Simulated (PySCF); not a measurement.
# RbF (SMILES [F][Rb]) at B3LYP/STO-3G

What is the vertical ionisation energy of RbF at B3LYP/STO-3G? 

The calculation is run with PySCF 2.14.0.

15 further runs of the same task are left out: 5 that didn't finish, 10 set aside as unsound or not needed.

### 1 Starting point

RbF: 2 atoms, total charge 0, spin state singlet. SMILES: `[F][Rb]`. Geometry: a GFN2-xTB relaxation, a rough one for these elements and not checked as a minimum.

Bond lengths: F1–Rb2 2.198 Å.

### 2 The energy at B3LYP/STO-3G

Input file run.py:

```python
# RbF
from pyscf import gto, dft

mol = gto.M(
    atom='''
F      0.000000     0.000000     0.000000
Rb     0.000000     0.000000     4.152843
''',
    basis='sto-3g',
    unit='bohr',
    max_memory=1860,
    verbose=4,
    charge=0,
)

calc0 = dft.RKS(mol)
calc0.xc = 'b3lyp'
calc0.grids.level = 5
calc0.conv_tol = 1e-10
calc0.kernel()
if not calc0.converged:
    calc0 = calc0.newton().run(calc0.mo_coeff, calc0.mo_occ)

energy = calc0.e_tot
print('E = %.10f Eh' % energy)
```

On the command line:

```bash
OMP_NUM_THREADS=1 python run.py
```

Log:

```text
PySCF version 2.14.0

[INPUT] num. atoms = 2
[INPUT] num. electrons = 46
[INPUT] charge = 0
[INPUT] spin (= nelec alpha-beta = 2S) = 0
[INPUT] symmetry False subgroup None
[INPUT] Mole.unit = bohr
[INPUT] Symbol           X                Y                Z      unit          X                Y                Z       unit  Magmom
[INPUT]  1 F      0.000000000000   0.000000000000   0.000000000000 AA    0.000000000000   0.000000000000   0.000000000000 Bohr   0.0
[INPUT]  2 Rb     0.000000000000   0.000000000000   2.197589876129 AA    0.000000000000   0.000000000000   4.152843000000 Bohr   0.0

nuclear repulsion = 80.1860315932964
number of shells = 13
number of NR pGTOs = 81
number of NR cGTOs = 27
basis = sto-3g
ecp = {}

******** <class 'pyscf.dft.rks.RKS'> ********
method = RKS
initial guess = minao
damping factor = 0
level_shift factor = 0
DIIS = <class 'pyscf.scf.diis.CDIIS'>
diis_start_cycle = 1
diis_space = 8
diis_damp = 0
SCF conv_tol = 1e-10
SCF conv_tol_grad = None
SCF max_cycles = 50
direct_scf = True
direct_scf_tol = 1e-13
XC library pyscf.dft.libxc version 7.0.0
    S. Lehtola, C. Steigemann, M. J.T. Oliveira, and M. A.L. Marques.,  SoftwareX 7, 1–5 (2018)
XC functionals = b3lyp
    P. J. Stephens, F. J. Devlin, C. F. Chabalowski, and M. J. Frisch.,  J. Phys. Chem. 98, 11623 (1994)
radial grids:
    Treutler-Ahlrichs [JCP 102, 346 (1995); DOI:10.1063/1.469408] (M4) radial grids

becke partition: Becke, JCP 88, 2547 (1988); DOI:10.1063/1.454033
pruning grids: <function nwchem_prune>
grids dens level: 5
symmetrized grids: False
atomic radii adjust function: <function treutler_atomic_radii_adjust>
small_rho_cutoff = 0
Set gradient conv threshold to 1e-05
Initial guess from minao.
tot grids = 91208
init E= -3002.90807321951
  HOMO = -0.557251418069609  LUMO = -0.0978279821116474  gap/eV = 12.50155
cycle= 1 E= -3007.2380607362  delta_E= -4.33  |g|= 0.384  |ddm|= 1.45
  HOMO = 0.334007943011705  LUMO = 0.340462660707362  gap/eV = 0.17564
cycle= 2 E= -3002.82871898812  delta_E= 4.41  |g|= 4.12  |ddm|= 6.53
  HOMO = 0.249565822231065  LUMO = 0.262138103365683  gap/eV = 0.34211
cycle= 3 E= -3006.31494556221  delta_E= -3.49  |g|= 1.54  |ddm|= 3.28
  HOMO = 0.125610418446633  LUMO = 0.19608612401738  gap/eV = 1.91774
cycle= 4 E= -3007.27897882026  delta_E= -0.964  |g|= 0.472  |ddm|= 2.55
  HOMO = 0.109439750550715  LUMO = 0.184370839222772  gap/eV = 2.03898
cycle= 5 E= -3007.3274673176  delta_E= -0.0485  |g|= 0.348  |ddm|= 0.338
  HOMO = 0.0641896842014145  LUMO = 0.177660381028226  gap/eV = 3.08769
cycle= 6 E= -3007.38389176018  delta_E= -0.0564  |g|= 0.0824  |ddm|= 0.734
  HOMO = 0.0370584489762889  LUMO = 0.169212661858979  gap/eV = 3.59610
cycle= 7 E= -3007.38802478675  delta_E= -0.00413  |g|= 0.00396  |ddm|= 0.269
  HOMO = 0.0360835744138779  LUMO = 0.169367003367187  gap/eV = 3.62683
cycle= 8 E= -3007.38802724629  delta_E= -2.46e-06  |g|= 0.00264  |ddm|= 0.018
  HOMO = 0.0369868279214517  LUMO = 0.169473252332065  gap/eV = 3.60514
cycle= 9 E= -3007.38803150974  delta_E= -4.26e-06  |g|= 0.000326  |ddm|= 0.01
  HOMO = 0.0368882946028802  LUMO = 0.169458120415911  gap/eV = 3.60741
cycle= 10 E= -3007.38803157548  delta_E= -6.57e-08  |g|= 1.1e-06  |ddm|= 0.00109
  HOMO = 0.0368890955443038  LUMO = 0.169458355561721  gap/eV = 3.60739
cycle= 11 E= -3007.38803157547  delta_E= 3.64e-12  |g|= 1.71e-06  |ddm|= 1.25e-05
  HOMO = 0.0368873064691754  LUMO = 0.169458198460762  gap/eV = 3.60744
Extra cycle  E= -3007.38803157546  delta_E= 1.09e-11  |g|= 4.94e-06  |ddm|= 2.18e-05
converged SCF energy = -3007.38803157546
E = -3007.3880315755 Eh
```

It took 2.7 s on 1 thread of Intel Xeon 6975P-C (Granite Rapids), shared host; peak memory 0.2 GiB.

### 3 The doublet cation, same level

Input file run.py:

```python
from pyscf import gto, dft

mol = gto.M(
    atom='F 0.000000 0.000000 0.000000; Rb 0.000000 0.000000 2.197590',
    spin=1,
    max_memory=1860,
    charge=1,
    basis='sto-3g',
    verbose=4,
)

myscf = dft.UKS(mol)
myscf.xc = 'b3lyp'
myscf.grids.level = 5
myscf.conv_tol = 1e-10
myscf.kernel()
if not myscf.converged:
    myscf = myscf.newton().run(myscf.mo_coeff, myscf.mo_occ)

energy = myscf.e_tot
print('Final energy', energy)
```

On the command line:

```bash
OMP_NUM_THREADS=1 python run.py
```

Log:

```text
PySCF version 2.14.0

[INPUT] num. atoms = 2
[INPUT] num. electrons = 45
[INPUT] charge = 1
[INPUT] spin (= nelec alpha-beta = 2S) = 1
[INPUT] symmetry False subgroup None
[INPUT] Mole.unit = angstrom
[INPUT] Symbol           X                Y                Z      unit          X                Y                Z       unit  Magmom
[INPUT]  1 F      0.000000000000   0.000000000000   0.000000000000 AA    0.000000000000   0.000000000000   0.000000000000 Bohr   0.0
[INPUT]  2 Rb     0.000000000000   0.000000000000   2.197590000000 AA    0.000000000000   0.000000000000   4.152843234083 Bohr   0.0

nuclear repulsion = 80.1860270734578
number of shells = 13
number of NR pGTOs = 81
number of NR cGTOs = 27
basis = sto-3g
ecp = {}

******** <class 'pyscf.dft.uks.UKS'> ********
method = UKS
initial guess = minao
damping factor = 0
level_shift factor = 0
DIIS = <class 'pyscf.scf.diis.CDIIS'>
diis_start_cycle = 1
diis_space = 8
diis_damp = 0
SCF conv_tol = 1e-10
SCF conv_tol_grad = None
SCF max_cycles = 50
direct_scf = True
direct_scf_tol = 1e-13
number electrons alpha = 23  beta = 22
XC library pyscf.dft.libxc version 7.0.0
    S. Lehtola, C. Steigemann, M. J.T. Oliveira, and M. A.L. Marques.,  SoftwareX 7, 1–5 (2018)
XC functionals = b3lyp
    P. J. Stephens, F. J. Devlin, C. F. Chabalowski, and M. J. Frisch.,  J. Phys. Chem. 98, 11623 (1994)
radial grids:
    Treutler-Ahlrichs [JCP 102, 346 (1995); DOI:10.1063/1.469408] (M4) radial grids

becke partition: Becke, JCP 88, 2547 (1988); DOI:10.1063/1.454033
pruning grids: <function nwchem_prune>
grids dens level: 5
symmetrized grids: False
atomic radii adjust function: <function treutler_atomic_radii_adjust>
small_rho_cutoff = 0
Set gradient conv threshold to 1e-05
tot grids = 91208
init E= -3002.90807319136
[... the frontier-level lines of each cycle are left out ...]


cycle= 1 E= -3007.26950314203  delta_E= -4.36  |g|= 0.147  |ddm|= 1.25
cycle= 2 E= -3007.2819992938  delta_E= -0.0125  |g|= 0.0373  |ddm|= 0.279
cycle= 3 E= -3007.28285418339  delta_E= -0.000855  |g|= 0.00737  |ddm|= 0.0702
cycle= 4 E= -3007.28289301374  delta_E= -3.88e-05  |g|= 0.000473  |ddm|= 0.0147
cycle= 5 E= -3007.28289329772  delta_E= -2.84e-07  |g|= 2.72e-05  |ddm|= 0.00113
cycle= 6 E= -3007.28289329855  delta_E= -8.26e-10  |g|= 2.63e-06  |ddm|= 7.76e-05
cycle= 7 E= -3007.28289329855  delta_E= -6.37e-12  |g|= 1.78e-07  |ddm|= 7.11e-06
Extra cycle  E= -3007.28289329855  delta_E= 4.55e-12  |g|= 4.06e-08  |ddm|= 4.28e-07
converged SCF energy = -3007.28289329855  <S^2> = 0.75014964  2S+1 = 2.0001496
Final energy -3007.2828932985503
```

It took 2.9 s on 1 thread of Intel Xeon 6975P-C (Granite Rapids), shared host; peak memory 0.2 GiB.

### 4 Outcome

At B3LYP/STO-3G:

| quantity | value |
| --- | --- |
| singlet RbF: total energy | -3007.38803 Eh |
| singlet RbF: dipole moment | 4.86 D |
| doublet cation: total energy | -3007.28289 Eh |
| doublet cation: HOMO energy (highest over α and β) | -12.33 eV |
| doublet cation: LUMO energy (lowest over α and β) | -7.82 eV |
| doublet cation: ⟨S²⟩ | 0.750 |
| vertical ionisation energy (to the doublet cation), in doubt | 2.861 eV |

In words: The vertical ionisation energy comes to 2.86 eV (66 kcal/mol). This value lies far from the orbital energy or is too small for a neutral ground state: the hole may sit in another orbital, or the first species is not in its lowest state. In a minimal basis such a difference can be off by several eV, whatever the method. Relativity is left out (singlet RbF) although the molecule holds a heavy atom. Relativity is left out (doublet cation) although the molecule holds a heavy atom.
